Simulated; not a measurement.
**C on GaP (110)**

Aim: for GaP, cut and relax a (110) slab, then find where and how strongly C adsorbs.

Computed with an electronic-structure code (DFT r2SCAN, scalar-relativistic, plane waves, PAW, unless a step's input says otherwise).

1 further run of the same task is left out (set aside as unsound or not needed).

**1. Starting point**

The structure is cubic, space group F-43m (No. 216). The conventional cell has a = 5.451 Å, b = 5.451 Å, c = 5.451 Å, α = 90.00°, β = 90.00°, γ = 90.00°. Ga (site symmetry -43m) has 4 P at 2.36 Å as nearest neighbours. Around P (site symmetry -43m) lie 4 Ga at 2.36 Å.

Coordinates:

```
Ga P
1.0
     0.00000    2.72525    2.72525
     2.72525    0.00000    2.72525
     2.72525    2.72525    0.00000
Ga P
1 1
Direct
  0.00000 0.00000 0.00000
  0.75000 0.75000 0.75000
```

This cell was relaxed beforehand with the same method: volume 20.24 Å³/atom, gap on the mesh 1.89 eV.

**2. Cutting the slab**

Miller indices refer to the conventional cell of the relaxed bulk, F-43m (No. 216): a = 5.451 Å, b = 5.451 Å, c = 5.451 Å, α = 90.00°, β = 90.00°, γ = 90.00°.

A (110) slab, 5.8 Å thick as cut, with 17 Å of vacuum; its outer planes are GaP (top) and GaP (bottom).

The slab as cut. Its planes from the bottom up:

```
plane  atoms per cell  height over the lowest (Å)
    1             GaP                        0.00
    2             GaP                        1.93
    3             GaP                        3.85
    4             GaP                        5.78
```

**3. The clean surface, relaxed**

input.yaml

```yaml
crystal:
  lattice:
    - [3.8540855109, 0.0, 0.0]
    - [0.0, 5.4505, 0.0]
    - [0.0, 0.0, 22.7811282663]
  atoms:
    - { symbol: Ga, position: [0.5, 0.5, 0.3731158484] }
    - { symbol: P, position: [0.0, 0.25, 0.3731158484] }
    - { symbol: Ga, position: [0.0, 0.0, 0.4577052828] }
    - { symbol: P, position: [0.5, 0.75, 0.4577052828] }
    - { symbol: Ga, position: [0.5, 0.5, 0.5422947172] }
    - { symbol: P, position: [0.0, 0.25, 0.5422947172] }
    - { symbol: Ga, position: [0.0, 0.0, 0.6268841516] }
    - { symbol: P, position: [0.5, 0.75, 0.6268841516] }
basis:
  ecutwfc: 500
kpoints:
  mp_grid: { grid: [7, 5, 1] }
hamiltonian:
  xc: r2scan
scf:
  occupations: { method: gaussian, width: 0.05 }
output:
  forces: true
  eigenvalues: true
  write_density: true
  write_potential: true
  elf: true
  volumetric_format: npy
relax:
  adjacent_minimum: "off"
  f_tol: 0.03
  max_steps: 70
  constraints: [{ sites: [0, 1, 2, 3] }]
efield:
  axis: 3
  dipole_correction: true
  ramp_width: 0.04
```

The run is started by

```console
$ dft run input.yaml --threads 2 --pin off --max-ram 5120MiB --backend cpu --events-out ev --progress --plain --runs-dir out
```

Output:

```text
Warning: RAYON_NUM_THREADS=2 ignored (pool sized by the plan → 2); use --threads N
Engine: dft, x86_64-unknown-linux-gnu
Pseudopotentials: kind: paw
Pseudopotential: Ga, paw, valence charge 13, recommended cutoff 500 eV (meta_gga), Ga.paw
Pseudopotential: P, paw, valence charge 5, recommended cutoff 500 eV (meta_gga), P.paw
Functional definition: r2SCAN
  parameter k0 = 0.174
  parameter k1 = 0.065
  parameter a1 = 4.9479
  exchange = r2scan_x(k0 = k0, k1 = k1, a1 = a1)
  correlation = r2scan_c
Crystal: 8 atoms, lattice volume = 478.556 Å³
Basis set: ecut = 500 eV, 12015 PW (Γ), exchange–correlation on 120×160×720 points (64 copies of the dense FFT grid, shifted against one another)
Bands: 44, of which v1, the nominal top of the filled ones, is band 36 counted from 1 (35 counted from 0)
Symmetry: 2 space group operations
k-points: 12 of 35 (time reversal used)
Non-local potential: Ga, projectors of the file, l = 0: 2, l = 1: 2, l = 2: 3, l = 3: 1
Non-local potential: P, projectors of the file, l = 0: 2, l = 1: 2, l = 2: 2
PAW form: soft (Blöchl's): semilocal exchange-correlation on the pseudo side does not see the compensation charge
PAW frozen core: Ga, regenerated for the run's functional (the file was generated under x = pbe(κ = 0.804, μ = 0.2195149727645171), c = pbe(β = 0.06672455060314922))
PAW frozen core: P, regenerated for the run's functional (the file was generated under x = pbe(κ = 0.804, μ = 0.2195149727645171), c = pbe(β = 0.06672455060314922))
PAW one-centre angular grid: Ga, 590 points (default); XC on 160 Gauss nodes
PAW one-centre angular grid: P, 302 points (default); XC on 160 Gauss nodes
Initial density: superposition of atomic densities (neutral atoms: chi_scale 0, normalization atom), corrected by the library's trained network
Initial wavefunctions: pseudopotential atomic-orbital guess
Functional: x = r2scan, c = r2scan; τ floored in thin density (d = 2e-4 eV/Å³)
SCF iter   1: F=—  HF=-18198.171049 eV  |F-HF|=—  |Δ(HF+E_count)|=         —  Δρ=5.86e-3  dr2=1.07e-1  dr2_τ=2.54e-2  ethr=1.77e-3  p=0.000 e·Å  D=7.66e-14 V/Å  ΔV_dip=-0.00 eV  dr2_dipole=8.42e-8  V_vac-E_F(+/−)=4.64/4.64 eV  ⟨swp⟩=9.7  Hψ=2701  notcnv=0  defer=5
efield: sawtooth ramp at fractional position 0.9800 (placed from the atoms, in the widest stretch of the axis that holds none; the zero of the levels goes with the place), width 0.0400; the density the first Hamiltonian is built on has a dipole p = 0.000 e·Å; the dipole correction subtracts the counter field D = 7.66e-14 V/Å, which shifts the + side's vacuum level by -0.00 eV against the − side's; the planar-averaged density in the ramp window peaks in size at 2.7e-6 e/Å³
preconditioner: auto → Resta (q_TF=auto, 1.990 Å⁻¹)  ε∞=2.0  [insulator: Δε(μ)=0.931 eV  Ē_g=14.119 eV  σ=0.050 eV  W_gap=1.00  n_scr=54 (ndim 8)  ℏωp=14.4 eV  f_vac=0.594  D(μ)=0.00/eV (n_scr^D=0)  ε∞_Penn≈2.0  vacuum switching on, ρ_ref=1.4e-2 e/Å³]
SCF iter   2: F=—  HF=-18198.198815 eV  |F-HF|=—  |Δ(HF+E_count)|=   2.78e-2  Δρ=1.62e-3  dr2=1.41e-2  dr2_τ=4.70e-4  ethr=1.49e-4  p=-0.000 e·Å  D=-6.51e-5 V/Å  ΔV_dip=0.00 eV  dr2_dipole=1.18e-6  V_vac-E_F(+/−)=4.67/4.67 eV  ⟨swp⟩=3.2  Hψ=1182  notcnv=0  defer=24
SCF iter   3: F=—  HF=-18198.197902 eV  |F-HF|=—  |Δ(HF+E_count)|=   9.13e-4  Δρ=1.23e-3  dr2=4.66e-3  dr2_τ=3.83e-5  ethr=1.95e-5  p=0.000 e·Å  D=1.44e-4 V/Å  ΔV_dip=-0.00 eV  dr2_dipole=5.89e-6  V_vac-E_F(+/−)=4.64/4.64 eV  ⟨swp⟩=2.0  Hψ=1006  notcnv=0  defer=24
SCF iter   4: F=—  HF=-18198.199971 eV  |F-HF|=—  |Δ(HF+E_count)|=   2.07e-3  Δρ=4.43e-4  dr2=2.33e-3  dr2_τ=7.24e-6  ethr=6.47e-6  p=-0.003 e·Å  D=-1.18e-3 V/Å  ΔV_dip=0.03 eV  dr2_dipole=3.88e-4  V_vac-E_F(+/−)=4.66/4.63 eV  ⟨swp⟩=2.0  Hψ=632  notcnv=0  defer=24
SCF iter   5: F=—  HF=-18198.200003 eV  |F-HF|=—  |Δ(HF+E_count)|=   3.17e-5  Δρ=1.48e-4  dr2=1.11e-3  dr2_τ=2.95e-6  ethr=3.23e-6  p=0.003 e·Å  D=1.29e-3 V/Å  ΔV_dip=-0.03 eV  dr2_dipole=4.71e-4  V_vac-E_F(+/−)=4.61/4.64 eV  ⟨swp⟩=2.0  Hψ=604  notcnv=0  defer=24
SCF iter   6: F=—  HF=-18198.199917 eV  |F-HF|=—  |Δ(HF+E_count)|=   8.51e-5  Δρ=6.47e-5  dr2=2.77e-5  dr2_τ=1.00e-6  ethr=1.53e-6  p=0.000 e·Å  D=8.20e-5 V/Å  ΔV_dip=-0.00 eV  dr2_dipole=1.99e-6  V_vac-E_F(+/−)=4.62/4.62 eV  ⟨swp⟩=1.7  Hψ=532  notcnv=0  defer=24
SCF iter   7: F=-18198.199950 eV  HF=-18198.199941 eV  |F-HF|=8.55e-6  |Δ(HF+E_count)|=   2.38e-5  Δρ=3.01e-5  dr2=3.96e-6  dr2_τ=2.16e-7  ethr=3.12e-8  p=0.000 e·Å  D=2.55e-5 V/Å  ΔV_dip=-0.00 eV  dr2_dipole=1.79e-7  V_vac-E_F(+/−)=4.62/4.62 eV  ⟨swp⟩=21.5  Hψ=6441  notcnv=0
SCF 1 converged in 7 iterations: F = -18198.199950 eV  dr2 = 3.96e-6
relax step   1: F+E_penalty+E_count = -18198.19994978 eV  Δ(F+E_penalty+E_count) = +0.000e0 eV  max|allowed force component| = 1.534e0 eV/Å  Δτ_max = 0.0000 Å  (7 SCF iters, dr2 threshold 2.25e-5 eV, accepted)
[... 13 lines left out ...]
relax step   2: F+E_penalty+E_count = -18198.62843844 eV  Δ(F+E_penalty+E_count) = -4.285e-1 eV  max|allowed force component| = 9.726e-1 eV/Å  Δτ_max = 0.1912 Å  (7 SCF iters, dr2 threshold 1.00e-4 eV, accepted)
[... 10 lines left out ...]
relax step   3: F+E_penalty+E_count = -18198.80585696 eV  Δ(F+E_penalty+E_count) = -1.774e-1 eV  max|allowed force component| = 2.755e-1 eV/Å  Δτ_max = 0.1948 Å  (7 SCF iters, dr2 threshold 5.91e-5 eV, accepted)
[... 10 lines left out ...]
relax step   4: F+E_penalty+E_count = -18198.83213030 eV  Δ(F+E_penalty+E_count) = -2.627e-2 eV  max|allowed force component| = 5.527e-2 eV/Å  Δτ_max = 0.1518 Å  (7 SCF iters, dr2 threshold 6.09e-6 eV, accepted)
[... 10 lines left out ...]
relax step   5: F+E_penalty+E_count = -18198.83253106 eV  Δ(F+E_penalty+E_count) = -4.008e-4 eV  max|allowed force component| = 9.498e-3 eV/Å  Δτ_max = 0.0160 Å  (7 SCF iters, accepted)
iter 1 solved again at ethr=1.32e-10 eV; its pass at ethr=3.10e-3 eV (dr2=9.53e-8 eV) is discarded
SCF iter   1: F=—  HF=-18198.832531 eV  |F-HF|=—  |Δ(HF+E_count)|=         —  Δρ=3.64e-6  dr2=9.54e-8  dr2_τ=1.29e-9  ethr=1.32e-10  p=-0.024 e·Å  D=-9.10e-3 V/Å  ΔV_dip=0.21 eV  dr2_dipole=2.96e-9  V_vac-E_F(+/−)=4.88/4.67 eV  ⟨swp⟩=1.0  Hψ=1516  notcnv=0
efield: sawtooth ramp at fractional position 0.9800 (kept from the solve that this one continues, or follows in the run), width 0.0400; the density the first Hamiltonian is built on has a dipole p = -0.024 e·Å; the dipole correction subtracts the counter field D = -9.10e-3 V/Å, which shifts the + side's vacuum level by +0.21 eV against the − side's; the planar-averaged density in the ramp window peaks in size at 7.4e-7 e/Å³
SCF iter   2: F=-18198.832531 eV  HF=-18198.832531 eV  |F-HF|=2.46e-8  |Δ(HF+E_count)|=   4.99e-9  Δρ=1.96e-6  dr2=3.80e-8  dr2_τ=3.30e-10  ethr=1.32e-10  p=-0.024 e·Å  D=-9.11e-3 V/Å  ΔV_dip=0.21 eV  dr2_dipole=8.12e-9  V_vac-E_F(+/−)=4.88/4.67 eV  ⟨swp⟩=11.2  Hψ=4132  notcnv=0
SCF 6 converged in 2 iterations: F = -18198.832531 eV  dr2 = 3.80e-8
WARN: The output density's exchange-correlation potential varies sharply where the density is thin. Do not read a vacuum level from v_tot or v_xc, or from such a field of the output density. On a cell that repeats whose density bears no net charge and no dipole along the vacuum's axis use v_es (v_loc + v_h of the components); under efield.dipole_correction with no amplitude use v_es + v_field, which holds any external_charges[].barrier, or the levels of the report's work_function block, which leave it out; under a non-zero efield.amplitude the vacuum is tilted and has no level; on a cell that repeats and bears such a dipole with no correction it is tilted too, and efield.dipole_correction with no amplitude gives each side of its ramp a level where efield: is served; in a cell that repeats whose density bears a net charge (total_charge, or a fill off its count) it is curved and has none; of a slab under crystal.periodic whose density bears no net charge use v_es, which has a level on each side, short of where the two are joined; of another it falls or rises all the way out and has none; of a slab beside external_charges read slab_vacuum_level instead, which it has where they leave it neutral. The grid or the basis barely resolves most such structure, and the values can differ between equally converged runs; as a rule a tighter scf.convergence.dr2_threshold does not remove it. Where the density itself ripples (under the LDA too) a higher basis.ecutwfc lessens it. The files hold the spikes' plane waves up to the density's cutoff. Files: v_tot_of_output_density and the like, and their columns of v_z.tsv (output.write_potential); v_xc_of_output_density and the like, and their columns of v_comp_z.tsv (output.write_potential_components). Measured: with its Gaussian average of σ = 0.25 Å subtracted twice, the exchange-correlation potential is over 0.1 eV at 2030 of the grid points where the equally averaged density (valence and model cores) is under 1e-3 e/Å³, and 1.03 eV at the most among them, at an averaged density of 9.6e-4 e/Å³. The input density's (outcome.potential() and, of a run that writes arrays, v_tot and v_xc) is over 0.1 eV, so measured, at 1706 points of its own thin density, 1.03 eV at the most. See output.write_potential in the manual, Limitations
SCF converged after 2 iterations
Free energy (F): -18198.832531 eV
Harris-Foulkes:  -18198.832531 eV  (|F-HF|=2.46e-8)
Internal energy: -18198.832531 eV  (E = F + TS)
E sigma→0 (E₀):  -18198.832531 eV
Fermi energy:    -0.673923 eV
Dipole field:    D = -0.009036 V/Å  (p = -0.023897 e·Å, saw-weighted, corrected)
Work function:   Φ+ = 4.8761 eV   Φ− = 4.6702 eV
Levels:          The Fermi level and band energies are counted from a zero that moves with the ramp; work functions are not
--- Per-component energies (eV) ---
  E_band       = -843.295869
  E_kinetic    = 734.895951
  E_local      = -47763.085416  (includes V_loc(G=0)·N_el)
  E_nonlocal   = 1840.001645
  E_hartree    = 23271.027149
  E_xc         = -479.646176
  E_vxc        = -494.011359  (∫ρ·V_xc dr)
  E_paw        = -10316.754796  (= ΣΔE_a)
  E_vpaw       = -1727.776936  (= ΣTr[D̂ρ^β])
  E_aug_tail   = -0.000173  (compensation charges beyond the density's cutoff)
  E_vtau       = 24.638627  (kinetic-family band-sum trace: ∫τ·v_τ [+ j·A + Jᵃ·Aᵃ] dr)
  E_efield     = 0.000108  (sawtooth field / dipole correction)
  E_vefield    = -0.026195  (∫n·V_field dr)
  E_ewald      = 14517.704825
  E_core_change = -2.975648  (= ΣΔE_core)
  E_smearing   = -0.000000  (= −TS)
  E_closure    = 0.000000  (closes the sum)
  Σ components = -18198.832531   (vs F -18198.832531, Δ=0.00e0)
--- Forces (eV/Å), atoms counted from 1 ---
  atom   1  Ga     0.00000000    -1.37893400     1.61729639
  atom   2  P      0.00000000     0.49278178    -1.41002389
  atom   3  Ga     0.00000000     0.36855782     0.06967725
  atom   4  P      0.00000000     0.52031246    -0.27683630
  atom   5  Ga     0.00000000    -0.00956146     0.00473686
  atom   6  P      0.00000000     0.00664929    -0.00096238
  atom   7  Ga     0.00000000     0.00201962    -0.00074187
  atom   8  P      0.00000000    -0.00184121    -0.00317338
  max |Σ_I F_I| component: 2.73e-5 eV/Å
--- Band table (eV; the first three rows and the last of 12) ---
  k-point 0: bands = ["-16.4648", "-16.3777", "-16.3560", "-16.3531", "-16.3130", "-16.3064", "-16.2825", "-16.2543", "-16.2501", "-16.2059", "-16.1916", "-16.1910", "-16.1562", "-16.1307", "-16.1231", "-16.1092", "-16.0927", "-16.0563", "-16.0001", "-15.9989", "-13.7430", "-12.5518", "-11.3193", "-10.8944", "-7.8105", "-6.7622", "-5.1486", "-4.5048", "-3.9380", "-3.6689", "-3.2499", "-2.7527", "-2.1001", "-1.7352", "-1.3698", "-1.2345", "0.1323", "0.9750", "1.5399", "1.9763", "2.4080", "2.8074", "3.1300", "3.5171"]
[... 3 lines left out ...]
--- Relaxed structure (5 steps of the walk, 5 accepted, 0 SCFs on fresh bases) ---
  F+E_penalty+E_count = -18198.83253106 eV   max|allowed force component| = 9.498e-3 eV/Å
  atoms:
    - { symbol: Ga, position: [0.5, 0.5, 0.37311584840000006] }
    - { symbol: P, position: [0.0, 0.25, 0.37311584840000006] }
    - { symbol: Ga, position: [0.0, 0.0, 0.4577052828] }
    - { symbol: P, position: [0.5, 0.7500000000000001, 0.4577052828] }
    - { symbol: Ga, position: [0.5, 0.49972880045130236, 0.5460764495638949] }
    - { symbol: P, position: [0.0, 0.2535052800972672, 0.5430549205673264] }
    - { symbol: Ga, position: [0.0, -0.06450430984707174, 0.6098361805242416] }
    - { symbol: P, position: [0.5, 0.7255012904712093, 0.6349558110450345] }
```

Wall time 76 s (2 threads of AMD EPYC 9R45 (Zen 5), shared host); peak memory 1.6 GiB.

Relaxation path:

| step | energy from step 1 (eV/cell) | largest force component (eV/Å) |
| --- | --- | --- |
| 1 | 0.0000 | 1.5338 |
| 2 | -0.4285 | 0.9726 |
| 3 | -0.6059 | 0.2755 |
| 4 | -0.6322 | 0.0553 |
| 5 | -0.6326 | 0.0095 |

Step 1 is the start.

The cell repeats along c, and a dipole correction in the vacuum removes the field between the copies.

Atoms 1, 2, 3, 4, counted from 1, stay fixed.

This gives gap on the mesh 1.12 eV; ionisation potential 5.44 eV (top face), 5.23 eV (bottom face); electron affinity 4.31 eV (top face), 4.11 eV (bottom face); dipole along +c -0.024 e·Å per cell.

Plane-averaged electrostatic potential energy of an electron across the slab, counted from the valence-band top:

(z (Å), V (eV)): (2.53, 5.23), (2.78, 5.23), (3.29, 5.23), (3.54, 5.23), (4.05, 5.23), (4.30, 5.23), (4.81, 5.23), (5.06, 5.23), (5.32, 5.22), (5.82, 5.21), (6.07, 5.18), (6.58, 5.04), (6.83, 4.86), (7.34, 3.74), (7.59, 2.25), (7.85, -0.55), (8.35, -5.89), (8.61, -6.14), (9.11, -1.80), (9.37, 0.29), (9.87, -2.50), (10.12, -5.16), (10.38, -6.44), (10.88, -3.69), (11.14, -0.89), (11.64, -0.58), (11.90, -3.50), (12.40, -6.97), (12.66, -6.15), (12.91, -4.03), (13.42, -1.49), (13.67, -2.00), (14.17, -5.15), (14.43, -5.20), (14.93, -0.42), (15.19, 2.32), (15.44, 3.92), (15.95, 5.08), (16.20, 5.27), (16.71, 5.40), (16.96, 5.42), (17.47, 5.43), (17.72, 5.43), (17.97, 5.44), (18.48, 5.44), (18.73, 5.44), (19.24, 5.44), (19.49, 5.44), (20.00, 5.44), (20.25, 5.44)

Density in a lattice plane of the grid's cell (edges 5.45 and 22.78 Å, at 0.000 of the third edge), which holds P and Ga.

Values in e/Å³, 12 rows by 6 columns:
```
0.00 0.00 0.00 0.00 0.00 0.00
0.00 0.00 0.00 0.00 0.00 0.00
0.00 0.00 0.00 0.00 0.00 0.00
0.07 0.01 0.00 0.01 0.03 0.09
1.28 0.59 0.36 0.08 0.06 0.62
0.44 0.55 0.31 0.06 0.03 0.11
0.45 0.55 0.35 0.08 0.04 0.11
0.08 0.44 0.36 0.07 0.01 0.01
0.00 0.00 0.00 0.00 0.00 0.00
0.00 0.00 0.00 0.00 0.00 0.00
0.00 0.00 0.00 0.00 0.00 0.00
0.00 0.00 0.00 0.00 0.00 0.00
```
Columns run along the first of these edges and rows up along the second, over one cell in 6 and 12 even steps from the bottom left corner. Atoms in the plane (fractional): P at (0.25, 0.37), Ga at (0.00, 0.46), P at (0.25, 0.54), Ga at (0.94, 0.61).

ELF in the same plane.

Ten even steps from ' ' (0.00) to '@' (0.93):
```
            
            
            
            
            
            
::..      ::
  ##++  ....
**==::++  ..
::@@##..  ::
..::::    ::
==%%##==    
@@@@**==    
%%%%++      
..::        
            
            
            
            
            
```
Columns run along the first of these edges and rows up along the second, over one cell in 6 and 20 even steps from the bottom left corner. Atoms in the plane (fractional): P at (0.25, 0.37), Ga at (0.00, 0.46), P at (0.25, 0.54), Ga at (0.94, 0.61).

Both are smooth fields of the valence electrons: close to the nuclei they are not physical.

Maxima of ELF outside the ion cores: 0.96 beside P, off the lines to its neighbours, 0.9 Å from P; 0.92 on the P–Ga line, 0.9 Å from P.

[end of part 1 of 3]
